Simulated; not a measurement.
# Si2B2H6: a spread of methods and bases

Aim: run Si2B2H6 under a spread of inputs, and see what each costs and gives.

Method: the settings change from run to run; program: unnamed code, Gaussian basis.

## (1) The relaxed structure

An earlier PBE0-D4 in a triple-zeta def2 set relaxation fixed the geometry.

SMILES `[SiH3]B1B[SiH2]1`, 10 atoms, charge 0, spin multiplicity 1.

Atoms are counted from 1 here; the program's logs count them from 0.

Bond lengths: Si1–B2 1.975 Å, Si1–H5 1.488 Å, Si1–H6 1.488 Å, Si1–H7 1.489 Å, B2–B3 1.494 Å, B2–Si4 1.918 Å, B3–Si4 2.153 Å, B3–H8 1.180 Å, Si4–H9 1.485 Å, Si4–H10 1.485 Å. Angles: B2–Si1–H5 110.3°, B2–Si1–H6 110.3°, B2–Si1–H7 112.0°, H5–Si1–H6 108.3°, H5–Si1–H7 107.9°, H6–Si1–H7 107.9°, Si1–B2–B3 167.7°, Si1–B2–Si4 115.1°, B3–B2–Si4 77.2°, B2–B3–Si4 60.3°, B2–B3–H8 171.7°, Si4–B3–H8 111.4°, B2–Si4–B3 42.6°, B2–Si4–H9 117.0°, B2–Si4–H10 134.5°, B3–Si4–H9 159.5°, B3–Si4–H10 92.0°, H9–Si4–H10 108.5°.

## (2) B3LYP5/def2-SVPD

Set apart from the defaults: unrestricted orbitals, high accuracy.

Contents of in.yaml:

```yaml
crystal:
  periodic: [false, false, false]
  atoms:
    - {symbol: Si, position_ang: [-1.267091, 1.070151, -0.762586]}
    - {symbol: B, position_ang: [-0.359864, -0.547522, -0.083896]}
    - {symbol: B, position_ang: [0.062214, -1.919774, 0.327812]}
    - {symbol: Si, position_ang: [1.376451, -0.249878, 0.674603]}
    - {symbol: H, position_ang: [-1.566207, 0.925113, -2.213262]}
    - {symbol: H, position_ang: [-2.550857, 1.283823, -0.040538]}
    - {symbol: H, position_ang: [-0.433967, 2.291465, -0.586596]}
    - {symbol: H, position_ang: [0.539275, -2.929684, 0.708976]}
    - {symbol: H, position_ang: [1.876657, 1.148152, 0.684126]}
    - {symbol: H, position_ang: [2.406291, -1.122946, 1.294163]}
basis:
  gaussian: {orbitals: def2-SVPD}
magnetization: {spin_polarized: true, initial_magnetization: 0}
hamiltonian: {xc: {name: B3LYP5}}
accuracy: high
output: {forces: true}
```

The run is started by

```sh
$ dft run in.yaml --threads 2 --pin off --events-out ev --progress --plain --max-ram 4352MiB
```

Standard output (excerpt; [...] marks lines left out):

```text
Functional definition: B3LYP5
  name "B3LYP5"
  cite "Stephens, Devlin, Chabalowski & Frisch, J. Phys. Chem. 98, 11623 (1994) doi:10.1021/j100096a001"
  cite "Becke, Phys. Rev. A 38, 3098 (1988) doi:10.1103/PhysRevA.38.3098"
  cite "Lee, Yang & Parr, Phys. Rev. B 37, 785 (1988) doi:10.1103/PhysRevB.37.785"
  cite "Vosko, Wilk & Nusair, Can. J. Phys. 58, 1200 (1980) doi:10.1139/p80-159"
[...]
2685 factors; integrals over basis functions are off by at most 3.8e-9 eV
[...]
mean field -17193.79139821 eV, -631.8601795138 hartree, gradient 1.3e-8 eV, S^2 0.000000; 0 other end points of the search recorded, 0 dependent functions left out
[...]
reference -17193.79145114 eV, -631.8601814589 hartree; 22, 22 occupied and 114, 114 virtual orbitals, 2685 factors
Total energy: -17193.79145114 eV, -631.8601814589 hartree
Atom 0 at    -1.267091     1.070151    -0.762586 Å, force    -0.087665     0.033450    -0.046435 eV/Å
Atom 1 at    -0.359864    -0.547522    -0.083896 Å, force    -0.133606     0.154872    -0.086763 eV/Å
Atom 2 at     0.062214    -1.919774     0.327812 Å, force    -0.082894    -0.333920     0.014403 eV/Å
Atom 3 at     1.376451    -0.249878     0.674603 Å, force     0.268210     0.102476     0.110027 eV/Å
Atom 4 at    -1.566207     0.925113    -2.213262 Å, force    -0.032346     0.012241    -0.096552 eV/Å
Atom 5 at    -2.550857     1.283823    -0.040538 Å, force    -0.090935     0.033297     0.032818 eV/Å
Atom 6 at    -0.433967     2.291465    -0.586596 Å, force     0.037006     0.079720     0.004184 eV/Å
Atom 7 at     0.539275    -2.929684     0.708976 Å, force     0.029378    -0.137829     0.035506 eV/Å
Atom 8 at     1.876657     1.148152     0.684126 Å, force     0.036057     0.079316     0.003406 eV/Å
Atom 9 at     2.406291    -1.122946     1.294163 Å, force     0.056796    -0.023623     0.029406 eV/Å
Dipole moment:     0.321119    -0.044241     0.155915 e Å
```

It took 29 s on 2 threads of Arm Neoverse N1, shared host; peak memory 0.8 GiB.

Largest force 0.344 eV/Å, dipole 1.73 D, ⟨S²⟩ 0.000.

## (3) B2PLYP/def2-mTZVP

Edit in.yaml of step 2 so:

```diff
@@ -14,6 +14,3 @@
 basis:
-  gaussian: {orbitals: def2-SVPD}
-magnetization: {spin_polarized: true, initial_magnetization: 0}
-hamiltonian: {xc: {name: B3LYP5}}
-accuracy: high
-output: {forces: true}
+  gaussian: {orbitals: def2-mTZVP}
+hamiltonian: {xc: {name: B2PLYP}}
```

Same command.

Standard output (excerpt; [...] marks lines left out):

```text
Functional definition: B2PLYP
  name "B2PLYP"
  cite "Grimme, J. Chem. Phys. 124, 034108 (2006) doi:10.1063/1.2148954"
  cite "Becke, Phys. Rev. A 38, 3098 (1988) doi:10.1103/PhysRevA.38.3098"
  cite "Lee, Yang & Parr, Phys. Rev. B 37, 785 (1988) doi:10.1103/PhysRevB.37.785"
[...]
932 factors; integrals over basis functions are off by at most 8.3e-4 eV
[...]
mean field -17190.53287918 eV, -631.7404311482 hartree, gradient 7.0e-6 eV, S^2 0.000000; 0 other end points of the search recorded, 0 dependent functions left out
12 core orbitals not correlated: weight in the atoms' cores, before any rotation towards them, 1.000 or more for the frozen orbitals, at most 0.000 for the correlated occupied ones
reference -17190.53306656 eV, -631.7404380342 hartree; 10, 10 occupied and 78, 78 virtual orbitals, 932 factors
second order -11.70747866 eV of doubles, -0.00000000 eV of singles
Total energy: -17193.69408580 eV, -631.8566033485 hartree
```

Wall time 4.6 s (2 threads of Arm Neoverse N1, shared host).

## (4) B2GP-PLYP/cc-pVTZ

Set apart from the defaults: a grid of angular degree 23, the search for lower states set to off.

Edit in.yaml of step 3 so:

```diff
@@ -14,3 +14,4 @@
 basis:
-  gaussian: {orbitals: def2-mTZVP}
-hamiltonian: {xc: {name: B2PLYP}}
+  gaussian: {orbitals: cc-pVTZ, final_grid: {core_spheres: 8, valence_spheres: 7, degree: 23}}
+hamiltonian: {xc: {name: B2GP-PLYP}}
+scf: {lower_state_search: off}
```

The command is unchanged.

Standard output (excerpt; [...] marks lines left out):

```text
Functional definition: B2GP-PLYP
  name "B2GP-PLYP"
  cite "Karton, Tarnopolsky, Lamère, Schatz & Martin, J. Phys. Chem. A 112, 12868 (2008) doi:10.1021/jp801805p"
  cite "Becke, Phys. Rev. A 38, 3098 (1988) doi:10.1103/PhysRevA.38.3098"
  cite "Lee, Yang & Parr, Phys. Rev. B 37, 785 (1988) doi:10.1103/PhysRevB.37.785"
[...]
1212 factors; integrals over basis functions are off by at most 1.1e-3 eV
[...]
mean field -17187.69440422 eV, -631.6361191172 hartree, gradient 9.8e-6 eV, S^2 0.000000; 0 other end points of the search recorded, 0 dependent functions left out
12 core orbitals not correlated: weight in the atoms' cores, before any rotation towards them, 1.000 or more for the frozen orbitals, at most 0.000 for the correlated occupied ones
reference -17187.69455034 eV, -631.6361244871 hartree; 10, 10 occupied and 190, 190 virtual orbitals, 1212 factors
second order -14.75794103 eV of doubles, -0.00000000 eV of singles
Total energy: -17193.00740911 eV, -631.8313684458 hartree
Checks for a lower state left out: stability, starts, cluster_reference, orbital_swaps, neighbouring_geometries, increment
```

Wall time 4.7 s (2 threads of Arm Neoverse N1, shared host).

## (5) BHLYP/ANO-RCC-VTZP

This run has density fitting with cc-pVTZ-jkfit, D3(BJ) dispersion, the search for lower states set to full.

Edit in.yaml of step 4 so:

```diff
@@ -14,4 +14,4 @@
 basis:
-  gaussian: {orbitals: cc-pVTZ, final_grid: {core_spheres: 8, valence_spheres: 7, degree: 23}}
-hamiltonian: {xc: {name: B2GP-PLYP}}
-scf: {lower_state_search: off}
+  gaussian: {orbitals: ANO-RCC-VTZP, fitting: {mean_field: cc-pVTZ-jkfit}}
+hamiltonian: {xc: {name: BHLYP}, dispersion: d3bj}
+scf: {lower_state_search: full}
```

The command is unchanged.

Standard output:

```text
Functional definition: BHLYP
  name "BHLYP"
  cite "Becke, J. Chem. Phys. 98, 1372 (1993) doi:10.1063/1.464304"
  cite "Becke, Phys. Rev. A 38, 3098 (1988) doi:10.1103/PhysRevA.38.3098"
  cite "Lee, Yang & Parr, Phys. Rev. B 37, 785 (1988) doi:10.1103/PhysRevB.37.785"
  parameter a = 0.5
  exchange = (1 - a)*b88_x + a*exact_x
  correlation = lyp_c
580 factors; integrals over basis functions are off by at most 4.5e-1 eV
mean field evaluation 1: about -17233.7451 eV, gradient 2.9e1 eV
mean field evaluation 2: about -17233.7441 eV, gradient 2.9e1 eV
mean field evaluation 4: about -17236.4701 eV, gradient 4.0e0 eV
mean field evaluation 8: about -17236.5396 eV, gradient 3.5e-2 eV
mean field evaluation 16: about -17236.5396 eV, gradient 2.1e-5 eV
mean field -17236.53958780 eV, -633.4311465054 hartree, gradient 2.1e-5 eV, S^2 0.000000; 0 other end points of the search recorded, 0 dependent functions left out
reference -17236.53979804 eV, -633.4311542318 hartree; 22, 22 occupied and 190, 190 virtual orbitals, 580 factors
Total energy: -17236.89038844 eV, -633.4440381914 hartree
Relativity: scalar
```

Run time: 11 s. Hardware: 2 threads of Arm Neoverse N1, shared host.

## (6) SPW92/def2-mTZVP

This run has charge +1, multiplicity 2, restricted open-shell orbitals.

Edit in.yaml of step 5 so:

```diff
@@ -14,4 +14,6 @@
 basis:
-  gaussian: {orbitals: ANO-RCC-VTZP, fitting: {mean_field: cc-pVTZ-jkfit}}
-hamiltonian: {xc: {name: BHLYP}, dispersion: d3bj}
-scf: {lower_state_search: full}
+  gaussian: {orbitals: def2-mTZVP}
+total_charge: 1
+magnetization: {spin_polarized: false, initial_magnetization: 1}
+hamiltonian: {xc: {name: SPW92}}
+output: {forces: true}
```

The command is unchanged.

Standard output (excerpt; [...] marks lines left out):

```text
Functional definition: SPW92
  name "SPW92"
  cite "Dirac, Proc. Camb. Phil. Soc. 26, 376 (1930) doi:10.1017/S0305004100016108"
  cite "Slater, Phys. Rev. 81, 385 (1951) doi:10.1103/PhysRev.81.385"
  cite "Perdew & Wang, Phys. Rev. B 45, 13244 (1992) doi:10.1103/PhysRevB.45.13244"
[...]
1040 factors; their error is unknown
[...]
mean field -17114.18204638 eV, -628.9345897953 hartree, gradient 1.6e-5 eV, S^2 0.750000; 8 other end points of the search recorded, 0 dependent functions left out
[...]
reference -17114.18209641 eV, -628.9345916337 hartree; 22, 21 occupied and 78, 79 virtual orbitals, 1040 factors
Total energy: -17114.18209641 eV, -628.9345916337 hartree
Atom 0 at    -1.267091     1.070151    -0.762586 Å, force     0.261106     0.368038     0.046093 eV/Å
Atom 1 at    -0.359864    -0.547522    -0.083896 Å, force    -1.212921     0.794775    -0.688761 eV/Å
Atom 2 at     0.062214    -1.919774     0.327812 Å, force    -0.470365    -1.479681     0.016650 eV/Å
Atom 3 at     1.376451    -0.249878     0.674603 Å, force     1.517129     0.893435     0.565683 eV/Å
Atom 4 at    -1.566207     0.925113    -2.213262 Å, force    -0.074763    -0.257119    -0.275242 eV/Å
Atom 5 at    -2.550857     1.283823    -0.040538 Å, force    -0.285218    -0.177735     0.189767 eV/Å
Atom 6 at    -0.433967     2.291465    -0.586596 Å, force     0.156809    -0.020361     0.078770 eV/Å
Atom 7 at     0.539275    -2.929684     0.708976 Å, force     0.055349    -0.160431     0.049984 eV/Å
Atom 8 at     1.876657     1.148152     0.684126 Å, force    -0.014137     0.226629    -0.043991 eV/Å
Atom 9 at     2.406291    -1.122946     1.294163 Å, force     0.067012    -0.187549     0.061046 eV/Å
Dipole moment:     0.461293    -0.354997     0.271352 e Å
```

Wall time 6.5 s (2 threads of Arm Neoverse N1, shared host).

Largest force 1.849 eV/Å.

## (7) revPBE/ANO-RCC-VTZP

Set apart from the defaults: D3(BJ) dispersion.

Edit in.yaml of step 6 so:

```diff
@@ -14,6 +14,3 @@
 basis:
-  gaussian: {orbitals: def2-mTZVP}
-total_charge: 1
-magnetization: {spin_polarized: false, initial_magnetization: 1}
-hamiltonian: {xc: {name: SPW92}}
-output: {forces: true}
+  gaussian: {orbitals: ANO-RCC-VTZP}
+hamiltonian: {xc: {name: revPBE}, dispersion: d3bj}
```

Launched as before.

Standard output:

```text
Functional definition: revPBE
  name "revPBE"
  cite "Zhang & Yang, Phys. Rev. Lett. 80, 890 (1998) doi:10.1103/PhysRevLett.80.890"
  cite "Perdew, Burke & Ernzerhof, Phys. Rev. Lett. 77, 3865 (1996) doi:10.1103/PhysRevLett.77.3865"
  parameter kappa = 1.245
  parameter beta = 0.06672455060314922
  exchange = pbe_x(kappa = kappa, mu = beta*pi^2/3)
  correlation = pbe_c(beta = beta)
1572 factors; their error is unknown
mean field evaluation 1: about -17227.1272 eV, gradient 4.5e1 eV
mean field evaluation 2: about -17203.4800 eV, gradient 8.3e1 eV
mean field evaluation 4: about -17233.3106 eV, gradient 1.5e1 eV
mean field evaluation 8: about -17234.1551 eV, gradient 4.8e-2 eV
mean field evaluation 16: about -17234.1177 eV, gradient 1.5e-5 eV
mean field -17234.11767676 eV, -633.3421429165 hartree, gradient 1.5e-5 eV, S^2 0.000000; 0 other end points of the search recorded, 0 dependent functions left out
reference -17234.11775703 eV, -633.3421458663 hartree; 22, 22 occupied and 190, 190 virtual orbitals, 1572 factors
Total energy: -17234.64502646 eV, -633.3615226604 hartree
Relativity: scalar
```

Run time: 11 s. Hardware: 2 threads of Arm Neoverse N1, shared host.

## (8) RPA/cc-pVDZ

This run has atoms shaken by 0.03 Å.

Contents of in.yaml:

```yaml
crystal:
  periodic: [false, false, false]
  atoms:
    - {symbol: Si, position_ang: [-1.281851, 1.058183, -0.790343]}
    - {symbol: B, position_ang: [-0.335207, -0.592339, -0.078232]}
    - {symbol: B, position_ang: [0.058595, -1.951097, 0.329193]}
    - {symbol: Si, position_ang: [1.374550, -0.302393, 0.672866]}
    - {symbol: H, position_ang: [-1.562253, 0.943386, -2.148313]}
    - {symbol: H, position_ang: [-2.536488, 1.331654, -0.061642]}
    - {symbol: H, position_ang: [-0.424528, 2.311005, -0.544359]}
    - {symbol: H, position_ang: [0.499909, -2.910328, 0.659056]}
    - {symbol: H, position_ang: [1.884339, 1.143137, 0.696656]}
    - {symbol: H, position_ang: [2.340943, -1.120178, 1.243123]}
basis:
  gaussian: {orbitals: cc-pVDZ}
hamiltonian: {xc: {name: PBE0}}
correlation: {method: rpa}
```

The command is unchanged.

Standard output (excerpt; [...] marks lines left out):

```text
Functional definition: PBE0
  name "PBE0"
  cite "Adamo & Barone, J. Chem. Phys. 110, 6158 (1999) doi:10.1063/1.478522"
  cite "Perdew, Burke & Ernzerhof, Phys. Rev. Lett. 77, 3865 (1996) doi:10.1103/PhysRevLett.77.3865"
  parent pbe
[...]
889 factors; integrals over basis functions are off by at most 1.1e-3 eV
[...]
mean field -17193.58791586 eV, -631.8527016755 hartree, gradient 4.6e-6 eV, S^2 0.000000; 0 other end points of the search recorded, 0 dependent functions left out
12 core orbitals not correlated: weight in the atoms' cores, before any rotation towards them, 1.000 or more for the frozen orbitals, at most 0.000 for the correlated occupied ones
reference -17158.85466454 eV, -630.5762782324 hartree; 10, 10 occupied and 72, 72 virtual orbitals, 889 factors
Total energy: -17176.07460305 eV, -631.2090993006 hartree
```

Run time: 4.5 s. Hardware: 2 threads of Arm Neoverse N1, shared host.

## (9) SVWN5/6-31++G**

Options: coordinates scaled by 1.25, a point charge of 0.50 e beside it.

Contents of in.yaml:

```yaml
crystal:
  periodic: [false, false, false]
  atoms:
    - {symbol: Si, position_ang: [-1.583864, 1.337689, -0.953233]}
    - {symbol: B, position_ang: [-0.449830, -0.684403, -0.104870]}
    - {symbol: B, position_ang: [0.077768, -2.399717, 0.409765]}
    - {symbol: Si, position_ang: [1.720564, -0.312347, 0.843253]}
    - {symbol: H, position_ang: [-1.957759, 1.156391, -2.766578]}
    - {symbol: H, position_ang: [-3.188571, 1.604779, -0.050672]}
    - {symbol: H, position_ang: [-0.542458, 2.864331, -0.733246]}
    - {symbol: H, position_ang: [0.674094, -3.662105, 0.886220]}
    - {symbol: H, position_ang: [2.345821, 1.435190, 0.855157]}
    - {symbol: H, position_ang: [3.007864, -1.403683, 1.617703]}
basis:
  gaussian: {orbitals: "6-31++G**", point_charges: [{charge: 0.50, position_ang: [7.315, -0.392, 0.983]}]}
hamiltonian: {xc: {name: SVWN5}}
```

Same command.

Standard output:

```text
Functional definition: SVWN5
  name "SVWN5"
  cite "Dirac, Proc. Camb. Phil. Soc. 26, 376 (1930) doi:10.1017/S0305004100016108"
  cite "Slater, Phys. Rev. 81, 385 (1951) doi:10.1103/PhysRev.81.385"
  cite "Vosko, Wilk & Nusair, Can. J. Phys. 58, 1200 (1980) doi:10.1139/p80-159"
  exchange = slater_x
  correlation = vwn5_c
1184 factors; their error is unknown
mean field evaluation 1: about -17109.7412 eV, gradient 3.5e1 eV
mean field evaluation 2: about -17060.4648 eV, gradient 9.5e1 eV
mean field evaluation 4: about -17111.2738 eV, gradient 2.6e1 eV
mean field evaluation 8: about -17115.1511 eV, gradient 2.4e-1 eV
mean field evaluation 16: about -17115.0789 eV, gradient 8.5e-4 eV
mean field -17115.07894886 eV, -628.9675503534 hartree, gradient 6.3e-5 eV, S^2 0.000000; 0 other end points of the search recorded, 0 dependent functions left out
reference -17115.07904681 eV, -628.9675539532 hartree; 22, 22 occupied and 98, 98 virtual orbitals, 1184 factors
Total energy: -17115.07904681 eV, -628.9675539532 hartree
```

It took 1.8 s on 2 threads of Arm Neoverse N1, shared host.

## (10) B97/6-31++G**

Set apart from the defaults: unrestricted orbitals, a grid of angular degree 23, relativity set to none.

Contents of in.yaml:

```yaml
crystal:
  periodic: [false, false, false]
  atoms:
    - {symbol: Si, position_ang: [-1.267091, 1.070151, -0.762586]}
    - {symbol: B, position_ang: [-0.359864, -0.547522, -0.083896]}
    - {symbol: B, position_ang: [0.062214, -1.919774, 0.327812]}
    - {symbol: Si, position_ang: [1.376451, -0.249878, 0.674603]}
    - {symbol: H, position_ang: [-1.566207, 0.925113, -2.213262]}
    - {symbol: H, position_ang: [-2.550857, 1.283823, -0.040538]}
    - {symbol: H, position_ang: [-0.433967, 2.291465, -0.586596]}
    - {symbol: H, position_ang: [0.539275, -2.929684, 0.708976]}
    - {symbol: H, position_ang: [1.876657, 1.148152, 0.684126]}
    - {symbol: H, position_ang: [2.406291, -1.122946, 1.294163]}
basis:
  gaussian: {orbitals: "6-31++G**", final_grid: {core_spheres: 8, valence_spheres: 7, degree: 23}}
magnetization: {spin_polarized: true, initial_magnetization: 0}
hamiltonian: {xc: {name: B97}, pseudopotentials: {relativity: none}}
output: {forces: true}
```

The command is unchanged.

Standard output (excerpt; [...] marks lines left out):

```text
Functional definition: B97
  name "B97"
  cite "Becke, J. Chem. Phys. 107, 8554 (1997) doi:10.1063/1.475007"
[...]
      + integral(e_c_pw_opposite_spin*poly(b97_u_opposite, cos0, cos1, cos2))
1051 factors; integrals over basis functions are off by at most 1.6e-3 eV
[...]
mean field -17199.66846793 eV, -632.0761578423 hartree, gradient 3.0e-5 eV, S^2 0.000000; 0 other end points of the search recorded, 0 dependent functions left out
[...]
reference -17199.66852972 eV, -632.0761601132 hartree; 22, 22 occupied and 98, 98 virtual orbitals, 1051 factors
Total energy: -17199.66852972 eV, -632.0761601132 hartree
Atom 0 at    -1.267091     1.070151    -0.762586 Å, force    -0.129183     0.117758    -0.079387 eV/Å
Atom 1 at    -0.359864    -0.547522    -0.083896 Å, force    -0.200444     0.064626    -0.103187 eV/Å
Atom 2 at     0.062214    -1.919774     0.327812 Å, force    -0.116783    -0.455503     0.017601 eV/Å
Atom 3 at     1.376451    -0.249878     0.674603 Å, force     0.443609     0.196939     0.176560 eV/Å
Atom 4 at    -1.566207     0.925113    -2.213262 Å, force    -0.017954     0.011622    -0.034878 eV/Å
Atom 5 at    -2.550857     1.283823    -0.040538 Å, force    -0.036101     0.017905     0.005263 eV/Å
Atom 6 at    -0.433967     2.291465    -0.586596 Å, force     0.004881     0.028159    -0.001846 eV/Å
Atom 7 at     0.539275    -2.929684     0.708976 Å, force    -0.003535    -0.009614     0.000092 eV/Å
Atom 8 at     1.876657     1.148152     0.684126 Å, force     0.027096     0.026413     0.007655 eV/Å
Atom 9 at     2.406291    -1.122946     1.294163 Å, force     0.028414     0.001695     0.012128 eV/Å
Dipole moment:     0.297120    -0.052346     0.146117 e Å
```

It took 6.5 s on 2 threads of Arm Neoverse N1, shared host.

Largest force 0.516 eV/Å, dipole 1.61 D, ⟨S²⟩ 0.000.

## (11) All runs side by side

```tsv
level	charge	multiplicity	geometry	functions	energy (eV)	time
B3LYP5/def2-SVPD	0	1	relaxed	136	-17193.791	29 s
B2PLYP/def2-mTZVP	0	1	relaxed	100	-17193.694	4.6 s
B2GP-PLYP/cc-pVTZ	0	1	relaxed	212	-17193.007	4.7 s
BHLYP/ANO-RCC-VTZP	0	1	relaxed	212	-17236.890	11 s
SPW92/def2-mTZVP	1	2	relaxed	100	-17114.182	6.5 s
revPBE/ANO-RCC-VTZP	0	1	relaxed	212	-17234.645	11 s
RPA/cc-pVDZ	0	1	shaken	94	-17176.075	4.5 s
SVWN5/6-31++G**	0	1	scaled, point charge	120	-17115.079	1.8 s
B97/6-31++G**	0	1	relaxed	120	-17199.669	6.5 s
```

## (12) Outcome

```
                                         quantity                   value
                                             runs                       9
                                         quickest  SVWN5/6-31++G**, 1.8 s
                                          slowest  B3LYP5/def2-SVPD, 29 s
spread of total energies, same state and geometry                 43.9 eV
                  dipole, same state and geometry          1.61 to 1.73 D
```

What this shows: Run time spans a factor of 16, from SVWN5/6-31++G** to B3LYP5/def2-SVPD. The jobs differ in tasks and options as well as level. The totals spread over 44 eV; they can't be compared across methods or bases. Some of these runs are scalar-relativistic and others not, which shifts the totals of all-electron atoms past neon by eV; core potentials, where a basis has them, take the core out of the total altogether. At the PBE0-D4/def2-TZVP geometry and in the same state, runs without warnings or point charges leave forces up to 0.52 eV/Å (B97/6-31++G**).
